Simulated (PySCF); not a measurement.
# C₈H₁₂: a look at the electrons, part 2 of 3

Aim: take C₈H₁₂ and probe its ring current by NICS, compute its lowest excited states and analyse its density (charges, bond critical points, surface potential).

PySCF 2.14.0; Gaussian basis, gas phase. Earlier steps stand in the parts before.

## Step 4: Excited states (B3LYP/6-31g*)

The input, input.py:

```python
import numpy as np
from pyscf import gto, scf, dft, tdscf
from pyscf.scf import atom_ks, atom_hf
from scipy.linalg import block_diag

def solve(mol, dm0=None, hcore=None):
    mf = (dft.UKS if mol.spin else dft.RKS)(mol, xc='b3lyp')
    mf.grids.level = 3
    mf = mf.density_fit(auxbasis='def2-universal-jkfit')
    mf.conv_tol, mf.max_cycle = 1e-8, 80
    if hcore is not None:
        mf.get_hcore = lambda *args: hcore
    mf.kernel(dm0)
    if not mf.converged:
        mf = mf.newton().run(mf.mo_coeff, mf.mo_occ, max_cycle=30)
    assert mf.converged, 'SCF not converged'
    return mf

mol = gto.M(atom='''
C      2.97013    -0.71912     0.00000
C      1.62518    -0.05606    -0.00029
C      1.68438     1.43923    -0.00013
C      0.50277    -0.78528    -0.00072
C     -0.86778    -0.35772    -0.00031
C     -2.01192    -1.06374     0.00047
C     -2.89999     0.14443     0.00098
C     -1.59167     0.97315     0.00005
H      3.53965    -0.41668     0.88075
H      3.54059    -0.41656    -0.87697
H      2.88074    -1.80225    -0.00007
H      2.22740     1.78791     0.88018
H      0.69892     1.88709    -0.00122
H      2.22833     1.78803    -0.87748
H      0.60068    -1.86604    -0.00104
H     -2.24314    -2.11372     0.00038
H     -3.52190     0.26826     0.88513
H     -3.52096     0.26838    -0.88874
H     -1.44890     1.58302     0.89036
H     -1.44795     1.58314    -0.89158
''', basis='6-31g*', charge=0, spin=0, verbose=4)
mf = solve(mol)
td = mf.TDDFT()
td.nstates, td.singlet, td.conv_tol = 6, True, 1e-5
td.kernel()
td.analyze()
x, y = np.array([p[0] for p in td.xy]), np.array([p[1] + 0 * p[0] for p in td.xy])
f, mu = td.oscillator_strength(), td.transition_dipole()
nto = [td.get_nto(state=i + 1, verbose=4) for i in range(len(td.e))]
# spherically averaged free atoms, for the promolecule
atm = atom_ks.get_atm_nrks(mol, xc='b3lyp')
pro = block_diag(*[(atm[a[0]][2] * atm[a[0]][3]) @ atm[a[0]][2].T for a in mol._atom])
np.savez('result.npz', e=td.e, f=f, ok=td.converged, w=[n[0] for n in nto], nto=[n[1] for n in nto], x=x, y=y, c=mf.mo_coeff, occ=mf.mo_occ, eps=mf.mo_energy, pro=pro, mu=mu)
```

Command:

```
$ OMP_NUM_THREADS=1 python input.py
```

The program printed:

```text
[ENV] PYSCF_TMPDIR <dir>
[ENV] PYSCF_MAX_MEMORY 1650
[INPUT] verbose = 4
[INPUT] num. atoms = 20
[INPUT] num. electrons = 60
[INPUT] charge = 0
[INPUT] spin (= nelec alpha-beta = 2S) = 0
[INPUT] symmetry False subgroup None
[INPUT] Mole.unit = angstrom
[INPUT] Symbol           X                Y                Z      unit          X                Y                Z       unit  Magmom
[INPUT]  1 C      2.970130000000  -0.719120000000   0.000000000000 AA    5.612732254354  -1.358939850697   0.000000000000 Bohr   0.0
[INPUT]  2 C      1.625180000000  -0.056060000000  -0.000290000000 AA    3.071145103121  -0.105938046543  -0.000548020576 Bohr   0.0
[INPUT]  3 C      1.684380000000   1.439230000000  -0.000130000000 AA    3.183016889695   2.719750530258  -0.000245664396 Bohr   0.0
[INPUT]  4 C      0.502770000000  -0.785280000000  -0.000720000000 AA    0.950097603648  -1.483964131098  -0.001360602810 Bohr   0.0
[INPUT]  5 C     -0.867780000000  -0.357720000000  -0.000310000000 AA   -1.639866536375  -0.675992829279  -0.000585815099 Bohr   0.0
[INPUT]  6 C     -2.011920000000  -1.063740000000   0.000470000000 AA   -3.801977784535  -2.010177267745   0.000888171279 Bohr   0.0
[INPUT]  7 C     -2.899990000000   0.144430000000   0.000980000000 AA   -5.480186863977   0.272933144171   0.001851931602 Bohr   0.0
[INPUT]  8 C     -1.591670000000   0.973150000000   0.000050000000 AA   -3.007820380686   1.838986978120   0.000094486306 Bohr   0.0
[INPUT]  9 H      3.539650000000  -0.416680000000   0.880750000000 AA    6.688969076817  -0.787411081584   1.664376284211 Bohr   0.0
[INPUT] 10 H      3.540590000000  -0.416560000000  -0.876970000000 AA    6.690745419374  -0.787184314449  -1.657233119460 Bohr   0.0
[INPUT] 11 H      2.880740000000  -1.802250000000  -0.000070000000 AA    5.443809636080  -3.405758907997  -0.000132280829 Bohr   0.0
[INPUT] 12 H      2.227400000000   1.787910000000   0.880180000000 AA    4.209175969856   3.378660235371   1.663299140320 Bohr   0.0
[INPUT] 13 H      0.698920000000   1.887090000000  -0.001220000000 AA    1.320767382981   3.566083272405  -0.002305465872 Bohr   0.0
[INPUT] 14 H      2.228330000000   1.788030000000  -0.877480000000 AA    4.210933415152   3.378887002506  -1.658196879783 Bohr   0.0
[INPUT] 15 H      0.600680000000  -1.866040000000  -0.001040000000 AA    1.135120688504  -3.526304537483  -0.001965315170 Bohr   0.0
[INPUT] 16 H     -2.243140000000  -2.113720000000   0.000380000000 AA   -4.238920259057  -3.994351904016   0.000718095927 Bohr   0.0
[INPUT] 17 H     -3.521900000000   0.268260000000   0.885130000000 AA   -6.655426438106   0.506937930176   1.672653284636 Bohr   0.0
[INPUT] 18 H     -3.520960000000   0.268380000000  -0.888740000000 AA   -6.653650095549   0.507164697311  -1.679475195946 Bohr   0.0
[INPUT] 19 H     -1.448900000000   1.583020000000   0.890360000000 AA   -2.738024181882   2.991474249709   1.682536552268 Bohr   0.0
[INPUT] 20 H     -1.447950000000   1.583140000000  -0.891580000000 AA   -2.736228942064   2.991701016844  -1.684842018140 Bohr   0.0

nuclear repulsion = 350.273185700279
number of shells = 72
number of NR pGTOs = 264
number of NR cGTOs = 136
basis = 6-31g*
ecp = {}

******** <class 'pyscf.df.df_jk.DFRKS'> ********
method = DFRKS
initial guess = minao
damping factor = 0
level_shift factor = 0
DIIS = <class 'pyscf.scf.diis.CDIIS'>
diis_start_cycle = 1
diis_space = 8
diis_damp = 0
SCF conv_tol = 1e-08
SCF conv_tol_grad = None
SCF max_cycles = 80
direct_scf = False
XC library pyscf.dft.libxc version 7.0.0
    S. Lehtola, C. Steigemann, M. J.T. Oliveira, and M. A.L. Marques.,  SoftwareX 7, 1–5 (2018)
XC functionals = b3lyp
    P. J. Stephens, F. J. Devlin, C. F. Chabalowski, and M. J. Frisch.,  J. Phys. Chem. 98, 11623 (1994)
radial grids:
    Treutler-Ahlrichs [JCP 102, 346 (1995); DOI:10.1063/1.469408] (M4) radial grids

becke partition: Becke, JCP 88, 2547 (1988); DOI:10.1063/1.454033
pruning grids: <function nwchem_prune at 0x7f3634b47d80>
grids dens level: 3
symmetrized grids: False
atomic radii adjust function: <function treutler_atomic_radii_adjust at 0x7f3634b8c2c0>
small_rho_cutoff = 0
Set gradient conv threshold to 0.0001
Initial guess from minao.
tot grids = 230640
******** <class 'pyscf.df.df.DF'> ********
auxbasis = def2-universal-jkfit
init E= -312.949097173349
  HOMO = -0.260924032145461  LUMO = -0.103892691156701  gap/eV = 4.27304
cycle= 1 E= -311.930756981474  delta_E= 1.02  |g|= 0.521  |ddm|= 4.16
  HOMO = -0.132861617940917  LUMO = 0.0550844127090326  gap/eV = 5.11427
cycle= 2 E= -311.917899666216  delta_E= 0.0129  |g|= 0.572  |ddm|= 1.44
  HOMO = -0.202646273776159  LUMO = -0.00994480693785516  gap/eV = 5.24367
cycle= 3 E= -312.008181805341  delta_E= -0.0903  |g|= 0.0557  |ddm|= 0.89
  HOMO = -0.202450963806379  LUMO = -0.00976277273613402  gap/eV = 5.24331
cycle= 4 E= -312.008532808301  delta_E= -0.000351  |g|= 0.0418  |ddm|= 0.111
  HOMO = -0.202442641651953  LUMO = -0.00909411213146116  gap/eV = 5.26128
cycle= 5 E= -312.008984253211  delta_E= -0.000451  |g|= 0.00956  |ddm|= 0.052
  HOMO = -0.202382629266006  LUMO = -0.00904859483669318  gap/eV = 5.26089
cycle= 6 E= -312.009004654644  delta_E= -2.04e-05  |g|= 0.0033  |ddm|= 0.0116
  HOMO = -0.202419962810587  LUMO = -0.00906821739224739  gap/eV = 5.26137
cycle= 7 E= -312.009007190778  delta_E= -2.54e-06  |g|= 0.000874  |ddm|= 0.00365
  HOMO = -0.202422827489447  LUMO = -0.00907669009451562  gap/eV = 5.26122
cycle= 8 E= -312.009007396799  delta_E= -2.06e-07  |g|= 0.000106  |ddm|= 0.00108
  HOMO = -0.202420606984971  LUMO = -0.00907052654654361  gap/eV = 5.26132
cycle= 9 E= -312.00900739972  delta_E= -2.92e-09  |g|= 3.8e-05  |ddm|= 0.000145
  HOMO = -0.202426400329523  LUMO = -0.00907535186425701  gap/eV = 5.26135
Extra cycle  E= -312.009007399535  delta_E= 1.85e-10  |g|= 4.69e-05  |ddm|= 8.84e-05
converged SCF energy = -312.009007399535

******** <class 'pyscf.tdscf.rks.TDDFT'> for <class 'pyscf.df.df_jk.DFRKS'> ********
nstates = 6 singlet
deg_eia_thresh = 1.000e-03
wfnsym = None
conv_tol = 1e-05
eigh lindep = 1e-12
eigh level_shift = 0
eigh max_cycle = 100

Excitation energies (eV)
[5.44639007 6.76244783 6.8744458  7.12560345 7.25932303 7.81607484]

** Singlet excitation energies and oscillator strengths **
Excited State   1:      5.44639 eV    227.64 nm  f=0.7622
      30 -> 31       -0.70534
Excited State   2:      6.76245 eV    183.34 nm  f=0.0018
      28 -> 31        0.70408
Excited State   3:      6.87445 eV    180.36 nm  f=0.0067
      29 -> 31       -0.58524
      30 -> 33        0.39247
Excited State   4:      7.12560 eV    174.00 nm  f=0.0003
      27 -> 31        0.69776
Excited State   5:      7.25932 eV    170.79 nm  f=0.0029
      30 -> 32        0.69922
Excited State   6:      7.81607 eV    158.63 nm  f=0.0025
      25 -> 31       -0.13821
      26 -> 31       -0.67829

** Transition electric dipole moments (AU) **
state          X           Y           Z        Dip. S.      Osc.
  1         2.3247      0.5551      0.0021      5.7123      0.7622
  2         0.0015      0.0020     -0.1048      0.0110      0.0018
  3        -0.1748     -0.0960     -0.0001      0.0398      0.0067
  4        -0.0002     -0.0010      0.0407      0.0017      0.0003
  5         0.0009     -0.0014     -0.1275      0.0163      0.0029
  6         0.0004      0.0011     -0.1133      0.0128      0.0025

** Transition velocity dipole moments (imaginary part, AU) **
state          X           Y           Z        Dip. S.      Osc.
  1         0.4488      0.1061      0.0005      0.2126      0.7083
  2         0.0003      0.0004     -0.0312      0.0010      0.0026
  3        -0.0434     -0.0251     -0.0000      0.0025      0.0066
  4        -0.0001     -0.0002     -0.0022      0.0000      0.0000
  5         0.0002     -0.0004     -0.0365      0.0013      0.0033
  6         0.0001      0.0003     -0.0360      0.0013      0.0030

** Transition magnetic dipole moments (imaginary part, AU) **
state          X           Y           Z
  1        -0.0015     -0.0002     -0.8901
  2         0.1552      0.2467      0.0002
  3         0.0004      0.0008     -0.1070
  4         0.6786      0.0297     -0.0003
  5         0.1690     -0.4963     -0.0021
  6         0.6870      0.3663      0.0012
State 1: 5.44639 eV  NTO largest component 0.9734650537327488
    occ-NTO: 0.998851 (MO #30)
    vir-NTO: 0.998769 (MO #31)
State 2: 6.76245 eV  NTO largest component 0.994968528860075
    occ-NTO: 0.999209 (MO #28)
    vir-NTO: 0.998822 (MO #31)
State 3: 6.87445 eV  NTO largest component 0.6866766096485774
    occ-NTO: 0.996910 (MO #29)
    vir-NTO: 0.997615 (MO #31)
State 4: 7.1256 eV  NTO largest component 0.9946518753289274
    occ-NTO: 0.992213 (MO #27)
    vir-NTO: 0.997093 (MO #31)
State 5: 7.25932 eV  NTO largest component 0.997610094943759
    occ-NTO: 0.998742 (MO #30)
    vir-NTO: 0.991299 (MO #32)
State 6: 7.81607 eV  NTO largest component 0.9755350577792552
    occ-NTO: 0.971348 (MO #26)
    vir-NTO: 0.999527 (MO #31)
Spherically averaged atomic KS for {'H', 'C'}

******** <class 'pyscf.scf.atom_ks.AtomSphAverageRKS'> ********
method = AtomSphAverageRKS
initial guess = vsap
damping factor = 0
level_shift factor = 0
diis_start_cycle = 1
diis_space = 12
SCF conv_tol = 1e-09
SCF conv_tol_grad = None
SCF max_cycles = 50
direct_scf = True
direct_scf_tol = 1e-13
XC library pyscf.dft.libxc version 7.0.0
    S. Lehtola, C. Steigemann, M. J.T. Oliveira, and M. A.L. Marques.,  SoftwareX 7, 1–5 (2018)
XC functionals = b3lyp
    P. J. Stephens, F. J. Devlin, C. F. Chabalowski, and M. J. Frisch.,  J. Phys. Chem. 98, 11623 (1994)
radial grids:
    Treutler-Ahlrichs [JCP 102, 346 (1995); DOI:10.1063/1.469408] (M4) radial grids

becke partition: Becke, JCP 88, 2547 (1988); DOI:10.1063/1.454033
pruning grids: <function nwchem_prune at 0x7f3634b47d80>
grids dens level: 3
symmetrized grids: False
atomic radii adjust function: <function treutler_atomic_radii_adjust at 0x7f3634b8c2c0>
User specified grid scheme (100, 434)
small_rho_cutoff = 0
Set gradient conv threshold to 3.16228e-05
tot grids = 24752
init E= 312.553931889694
cycle= 1 E= 312.544049509586  delta_E= -0.00988  |g|=    0  |ddm|= 0.388
cycle= 2 E= 312.541469414776  delta_E= -0.00258  |g|=    0  |ddm|= 0.174
cycle= 3 E= 312.540542178494  delta_E= -0.000927  |g|=    0  |ddm|= 0.089
cycle= 4 E= 312.540409545048  delta_E= -0.000133  |g|=    0  |ddm|= 0.0401
cycle= 5 E= 312.540362198333  delta_E= -4.73e-05  |g|=    0  |ddm|= 0.0201
cycle= 6 E= 312.540355417873  delta_E= -6.78e-06  |g|=    0  |ddm|= 0.00906
cycle= 7 E= 312.540353003778  delta_E= -2.41e-06  |g|=    0  |ddm|= 0.00453
cycle= 8 E= 312.540352657182  delta_E= -3.47e-07  |g|=    0  |ddm|= 0.00205
cycle= 9 E= 312.540352533858  delta_E= -1.23e-07  |g|=    0  |ddm|= 0.00102
cycle= 10 E= 312.540352516141  delta_E= -1.77e-08  |g|=    0  |ddm|= 0.000463
cycle= 11 E= 312.540352509838  delta_E= -6.3e-09  |g|=    0  |ddm|= 0.000232
cycle= 12 E= 312.540352508602  delta_E= -1.24e-09  |g|=    0  |ddm|= 5.33e-05
cycle= 13 E= 312.540352508547  delta_E= -5.47e-11  |g|=    0  |ddm|= 1.08e-05
Extra cycle  E= 312.540352508545  delta_E= -2.56e-12  |g|=    0  |ddm|= 5.6e-06
Atomic HF for atom  C  converged. SCF energy = 312.540352508545

******** <class 'pyscf.scf.atom_ks.AtomSphAverageRKS'> ********
method = AtomSphAverageRKS
initial guess = vsap
damping factor = 0
level_shift factor = 0
diis_start_cycle = 1
diis_space = 12
SCF conv_tol = 1e-09
SCF conv_tol_grad = None
SCF max_cycles = 50
direct_scf = True
direct_scf_tol = 1e-13
XC library pyscf.dft.libxc version 7.0.0
    S. Lehtola, C. Steigemann, M. J.T. Oliveira, and M. A.L. Marques.,  SoftwareX 7, 1–5 (2018)
XC functionals = b3lyp
    P. J. Stephens, F. J. Devlin, C. F. Chabalowski, and M. J. Frisch.,  J. Phys. Chem. 98, 11623 (1994)
radial grids:
    Treutler-Ahlrichs [JCP 102, 346 (1995); DOI:10.1063/1.469408] (M4) radial grids

becke partition: Becke, JCP 88, 2547 (1988); DOI:10.1063/1.454033
pruning grids: <function nwchem_prune at 0x7f3634b47d80>
grids dens level: 3
symmetrized grids: False
atomic radii adjust function: <function treutler_atomic_radii_adjust at 0x7f3634b8c2c0>
User specified grid scheme (100, 434)
small_rho_cutoff = 0
Set gradient conv threshold to 3.16228e-05
tot grids = 26240
init E= 349.835116717383
cycle= 1 E= 349.829677161765  delta_E= -0.00544  |g|=    0  |ddm|= 0.156
cycle= 2 E= 349.829652057194  delta_E= -2.51e-05  |g|=    0  |ddm|= 0.0104
cycle= 3 E= 349.829651897991  delta_E= -1.59e-07  |g|=    0  |ddm|= 0.00083
cycle= 4 E= 349.829651897  delta_E= -9.91e-10  |g|=    0  |ddm|= 6.55e-05
Extra cycle  E= 349.829651896993  delta_E= -6.2e-12  |g|=    0  |ddm|= 5.17e-06
Atomic HF for atom  H  converged. SCF energy = 349.829651896993
```

Wall time 13 min (1 thread of Intel Xeon, shared host); peak memory 0.91 GiB.

The free atoms at the end serve only for the promolecule density; their printed energies are not used.

## Step 5: Analysis of result.npz

Full linear response singlet states:

| state | energy (eV) | f | leading pair's weight |
| --- | --- | --- | --- |
| S1 | 5.45 | 0.762 | 0.97 |
| S2 | 6.76 | 0.002 | 0.99 |
| S3 | 6.87 | 0.007 | 0.69 |
| S4 | 7.13 | 0.000 | 0.99 |
| S5 | 7.26 | 0.003 | 1.00 |
| S6 | 7.82 | 0.003 | 0.98 |

Natural transition orbitals.

6.87 eV (180 nm), f = 0.007, π → π*; the leading pair carries 69 %; hole on C4 (26 %), C5 (20 %) and C6 (15 %), electron on C6 (21 %), C5 (18 %) and C2 (18 %); their centroids lie 0.1 Å apart. In canonical orbitals it is mainly HOMO−1 → LUMO (68 %). The HOMO–LUMO gap is 5.26 eV.

Unrelaxed difference density.

0.30 e is displaced in all, of which about 0.1 e passes between atoms: C4 (0.09 e) lose electrons and C6 (0.06 e) gain them. The state: 6.87 eV (180 nm), f = 0.007, π → π*; the leading pair carries 69 %; hole on C4 (26 %), C5 (20 %) and C6 (15 %), electron on C6 (21 %), C5 (18 %) and C2 (18 %); their centroids lie 0.1 Å apart.

(Part 2 of 3 ends here.)
